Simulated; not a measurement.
K2CuBr2F2:

```
Br Cu K F
1.0
     5.02931    0.00000    0.00000
     0.00000    5.02931    0.00000
     0.00000    0.00000    6.63486
Br Cu K F
2 1 2 2
Direct
  0.50000 0.00000 0.00000
  0.00000 0.50000 0.00000
  0.00000 0.00000 0.00000
  0.50000 0.00000 0.50000
  0.00000 0.50000 0.50000
  0.50000 0.50000 0.50000
  0.00000 0.00000 0.50000
```

The cell comes from a database or a generator and needn't be the stable form of this composition.

Base run:

```yaml
Program: an electronic-structure code
Functional: PBEsol
Potentials_or_basis: built-in PAW
Cutoff: "420 eV (not typed: the program's choice for these potentials)"
k_mesh: 5 × 5 × 4
Occupations: gaussian, width 0.02 eV
Spin: no spin polarisation
```

Its results: band gap on the k mesh none (metal or under the smearing width); pressure -1.2 GPa.

Task: The run is repeated on the same cell with these changes: occupations from gaussian, width 0.02 eV to gaussian, width 0.05 eV; dispersion from none to D4. What comes out?

Result: Band gap on the k mesh none (metal or under the smearing width); pressure -1.7 GPa.

Caveats: an odd number of electrons without spin polarisation forces a metal; a magnetic or distorted state may lie lower; the run has no spin polarisation; semilocal functionals often make such compounds metallic where correlation or magnetic order opens a gap, which also shifts bond lengths; the PAW data sets come from PBE, with cores solved anew for the run's functional, which leaves a small shift of forces and pressure; pairwise dispersion overbinds metals, which lowers pressure and volume (some runs).

Wall time of the runs with 7 atoms in the input: PBEsol+D4 single point, 2.9 s; PBEsol single point, 3.9 s. They ran on 4 threads of Arm Neoverse V2. Launch command: `dft run input.yaml --threads 4 --pin off --max-ram 11264MiB --backend cpu --events-out ev --progress --plain --runs-dir out`. Each time covers all that its run computed. The hosts were shared, and the program was a development build.
